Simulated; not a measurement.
# Ba₂NCl: a line through a two-coordinate scan, part 2 of 2

How does the energy of Ba2NCl (R-3m, No. 166; 4 atoms in the cell) vary with c/a of the conventional cell at fixed volume, at shift of Ba1 along [0 0 1] = −0.05 Å?

DFT PBE, scalar-relativistic, plane waves, PAW. The steps go on from the part before.

## 9. Grid point (−0.05 Å, 5.871)

Contents of input.yaml:

```yaml
crystal:
  lattice:
    - [2.0259992661, 1.1697112216, 7.9293559275]
    - [-2.0259992661, 1.1697112216, 7.9293559275]
    - [0.0, -2.3394224433, 7.9293559275]
  atoms:
    - { symbol: Ba, position: [0.2287521346, 0.2287521346, 0.2287521346] }
    - { symbol: Ba, position: [0.7712478654, 0.7712478654, 0.7712478654] }
    - { symbol: "N", position: [0.5, 0.5, 0.5] }
    - { symbol: Cl, position: [0.0, 0.0, 0.0] }
basis:
  ecutwfc: 520.0
kpoints:
  mp_grid: { grid: [9, 9, 9] }
hamiltonian:
  xc: pbe
scf:
  occupations: { method: gaussian, width: 0.05 }
output:
  forces: true
  stress: true
  eigenvalues: true
```

On the command line:

```
> dft run input.yaml --threads 1 --pin off --max-ram 2048MiB --backend cpu --events-out ev --progress --plain --runs-dir out
```

The program printed, cut to the lines that bear on the results:

```text
Warning: RAYON_NUM_THREADS=1 ignored (pool sized by the plan → 1); use --threads N
[...]
Pseudopotentials: kind: paw
Pseudopotential: Ba, paw, valence charge 10, recommended cutoff 420 eV (normal), Ba.paw
Pseudopotential: N, paw, valence charge 5, recommended cutoff 420 eV (normal), N.paw
Pseudopotential: Cl, paw, valence charge 7, recommended cutoff 420 eV (normal), Cl.paw
Functional definition: PBE
[...]
Crystal: 4 atoms, lattice volume = 112.748 Å³
Basis set: ecut = 520 eV, 3041 PW (Γ), FFT grids on a1−a3, a2−a3, a3, exchange–correlation on 64×64×128 points (8 copies of the dense FFT grid, shifted against one another)
Bands: 20, of which v1, the nominal top of the filled ones, is band 16 counted from 1 (15 counted from 0)
Symmetry: 12 space group operations
Space group: R-3m (ITA 166), of the structure as read, at distance tolerance 4.8e-5 Å
k-points: 85 of 729
[...]
SCF iter   7: F=-13367.904278 eV  HF=-13367.904278 eV  |F-HF|=1.87e-8  |Δ(HF+E_count)|=   8.15e-7  Δρ=3.91e-6  dr2=2.81e-8  ethr=3.13e-10  ⟨swp⟩=7.2  Hψ=8846  notcnv=0
[...]
SCF converged after 7 iterations
Free energy (F): -13367.904278 eV
[...]
E sigma→0 (E₀):  -13367.904278 eV
Fermi energy:    8.257239 eV
[...]
--- Forces (eV/Å), atoms counted from 1 ---
  atom   1  Ba    -0.00000000    -0.00000000     0.39002147
  atom   2  Ba     0.00000000     0.00000000    -0.39002147
  atom   3  N      0.00000000     0.00000000     0.00000000
  atom   4  Cl     0.00000000     0.00000000     0.00000000
[...]
--- Stress (GPa, compression-positive) ---
        1.059089       0.000000      -0.000000
        0.000000       1.059089       0.000000
       -0.000000       0.000000      -1.069538
  P = ⅓ Tr σ = 0.3495 GPa (3.495 kbar)
--- Band table (eV; the first three rows and the last of 85) ---
  k-point 0: bands = ["-19.3279", "-19.1613", "-8.0008", "-5.5409", "-4.1635", "-4.1635", "-4.1589", "-4.0448", "-4.0448", "-2.1809", "3.4986", "4.4400", "4.4400", "6.4087", "7.0013", "7.0013", "9.4524", "10.7487", "11.1779", "11.1779"]
[...]
```

Wall time 12 s (1 thread of Arm Neoverse V2, shared host); peak memory 0.51 GiB.

That is 11 meV/atom from the zero.

## 10. The run at (−0.05 Å, 6.019)

Edit input.yaml of step 9 so:

```diff
@@ -2,5 +2,5 @@
   lattice:
-    - [2.0259992661, 1.1697112216, 7.9293559275]
-    - [-2.0259992661, 1.1697112216, 7.9293559275]
-    - [0.0, -2.3394224433, 7.9293559275]
+    - [2.0091880357, 1.1600052533, 8.0626036955]
+    - [-2.0091880357, 1.1600052533, 8.0626036955]
+    - [0.0, -2.3200105065, 8.0626036955]
   atoms:
@@ -22 +22,5 @@
   eigenvalues: true
+  write_density: true
+  write_potential: true
+  elf: true
+  volumetric_format: npy
```

On the command line:

```
> dft run input.yaml --threads 1 --pin off --max-ram 2048MiB --backend cpu --events-out ev --progress --plain --runs-dir out
```

The program printed:

```text
[... 36 lines left out ...]
SCF 1 converged in 7 iterations: F = -13367.871048 eV  dr2 = 2.62e-8
SCF converged after 7 iterations
Free energy (F): -13367.871048 eV
Harris-Foulkes:  -13367.871048 eV  (|F-HF|=3.20e-8)
Internal energy: -13367.871048 eV  (E = F + TS)
E sigma→0 (E₀):  -13367.871048 eV
Fermi energy:    8.198440 eV
--- Per-component energies (eV) ---
  E_band       = -86.685639
  E_kinetic    = 628.002858
  E_local      = -1060.568888  (includes V_loc(G=0)·N_el)
  E_nonlocal   = 188.683513
  E_hartree    = 358.181755
  E_xc         = -505.517653
  E_vxc        = -472.483918  (∫ρ·V_xc dr)
  E_paw        = -11237.622988  (= ΣΔE_a)
  E_vpaw       = -86.684211  (= ΣTr[D̂ρ^β])
  E_aug_tail   = 0.000034  (compensation charges beyond the density's cutoff)
  E_ewald      = -1739.029681
  E_smearing   = -0.000000  (= −TS)
  E_closure    = 0.000000  (closes the sum)
  Σ components = -13367.871048   (vs F -13367.871048, Δ=0.00e0)
--- Forces (eV/Å), atoms counted from 1 ---
  atom   1  Ba     0.00000000     0.00000000     0.31475228
  atom   2  Ba     0.00000000    -0.00000000    -0.31475228
  atom   3  N      0.00000000     0.00000000     0.00000000
  atom   4  Cl     0.00000000     0.00000000     0.00000000
  max |Σ_I F_I| component: 5.55e-17 eV/Å
--- Stress (GPa, compression-positive) ---
        1.397589       0.000000       0.000000
        0.000000       1.397589      -0.000000
        0.000000      -0.000000      -2.163172
  P = ⅓ Tr σ = 0.2107 GPa (2.107 kbar)
--- Band table (eV; the first three rows and the last of 85) ---
  k-point 0: bands = ["-19.3596", "-19.2049", "-7.9242", "-5.5809", "-4.1936", "-4.1672", "-4.1672", "-4.0634", "-4.0634", "-2.1741", "3.5436", "4.5718", "4.5718", "6.3619", "7.0103", "7.0103", "9.3702", "10.7618", "11.2102", "11.2102"]
  k-point 1: bands = ["-19.3424", "-19.1962", "-7.8971", "-5.5999", "-4.3674", "-4.2146", "-4.1593", "-4.1346", "-4.0729", "-2.1449", "3.5722", "4.4144", "4.5431", "6.4938", "6.9230", "7.0539", "9.7709", "10.4582", "11.0285", "11.4481"]
  k-point 2: bands = ["-19.2974", "-19.1751", "-7.8311", "-5.6628", "-4.7106", "-4.3253", "-4.3174", "-4.1378", "-4.1113", "-2.1268", "3.5985", "4.0293", "4.4693", "6.7010", "7.0614", "7.1487", "9.7202", "10.6713", "11.3029", "11.4251"]
  k-point 84: bands = ["-19.3403", "-19.1984", "-7.8750", "-5.7035", "-4.3220", "-4.2165", "-4.1962", "-4.0709", "-4.0218", "-2.1798", "3.5496", "4.4121", "4.5477", "6.3605", "7.0070", "7.0273", "10.2198", "10.5471", "10.9810", "11.5425"]
```

Wall time 19 s (1 thread of Arm Neoverse V2, shared host); peak memory 0.5 GiB.

The maps below are laid out on this run's own conventional cell (a, b, c = 4.018, 4.018, 24.188 Å).

Density in a lattice plane of the grid's cell (edges 4.02 and 24.19 Å, at 0.000 of the third edge), which holds Ba and N and Cl.

Ten even steps from '0' (-0.27 e/Å³) to '9' (3.51 e/Å³):
```
110001
001110
001110
421112
331013
000100
001110
000100
111111
941014
111111
000100
001110
000100
331013
421112
001110
001110
110001
041014
```
Columns run along the first of these edges and rows up along the second, over one cell in 6 and 20 even steps from the bottom left corner. Atoms in the plane (fractional): Ba at (0.00, 0.23), Ba at (0.00, 0.77), N at (0.00, 0.50), Cl at (0.00, 0.00).

ELF in the same plane.

Values, 12 rows by 6 columns:
```
0.04 0.04 0.36 0.63 0.36 0.04
0.16 0.08 0.35 0.54 0.35 0.08
0.47 0.88 0.38 0.02 0.38 0.88
0.01 0.10 0.65 0.79 0.65 0.10
0.09 0.04 0.37 0.69 0.37 0.04
0.01 0.82 0.36 0.04 0.36 0.82
0.09 0.04 0.37 0.69 0.37 0.04
0.01 0.10 0.65 0.79 0.65 0.10
0.47 0.88 0.38 0.02 0.38 0.88
0.16 0.08 0.35 0.54 0.35 0.08
0.04 0.04 0.36 0.63 0.36 0.04
0.18 0.86 0.64 0.02 0.64 0.86
```
Columns run along the first of these edges and rows up along the second, over one cell in 6 and 12 even steps from the bottom left corner. Atoms in the plane (fractional): Ba at (0.00, 0.23), Ba at (0.00, 0.77), N at (0.00, 0.50), Cl at (0.00, 0.00).

Both are smooth fields of the valence electrons: close to the nuclei they are not physical.

The highest ELF values outside the cores: 0.88 in the shell around Cl, 0.8 Å from Cl; 0.83 in the shell around N, 0.7 Å from N.

Energy on the map's scale: 20 meV/atom.

## 11. Results

What follows sums up all 2 parts.

| c/a of the conventional cell at fixed volume | step | energy (meV/atom) | slope (meV/atom per unit) | pressure (GPa) | band gap on the k-mesh (eV) | largest force on an atom (eV/Å) |
| --- | --- | --- | --- | --- | --- | --- |
| 5.128 | 3 | 27 | −84 | 0.56 | 1.06 | 0.61 |
| 5.276 | 4 | 17 | −60 | 0.59 | 1.10 | 0.59 |
| 5.425 | 6 | 10 | −35 | 0.59 | 1.15 | 0.55 |
| 5.573 | 7 | 6 | −10 | 0.54 | 1.20 | 0.51 |
| 5.722 | 8 | 7 | 16 | 0.46 | 1.25 | 0.46 |
| 5.871 | 9 | 11 | 43 | 0.35 | 1.29 | 0.39 |
| 6.019 | 10 | 20 | 69 | 0.21 | 1.33 | 0.32 |

Energies count from the relaxed crystal. Slopes come from the forces (and the stress, where the cell changes), not from differences of energies.

```csv
run,outcome
"step 5, run with xc_grid 3 (against step 4)",0.0 meV/atom
```

**Reading.** Along the line the energy is lowest at 5.573, 6 meV/atom from the zero. A fit to energies and slopes at the lowest point and its two neighbours puts the minimum at 5.6299, with a curvature of about 170 meV/atom per (unit)². The highest point computed, at 5.128, lies 21 meV/atom above the lowest. This is one cut through a surface in two coordinates; the map's lowest point lies off it.

The gaps are Kohn-Sham values of a semilocal functional, not quasiparticle or optical gaps. Such gaps usually fall short of the measured ones.
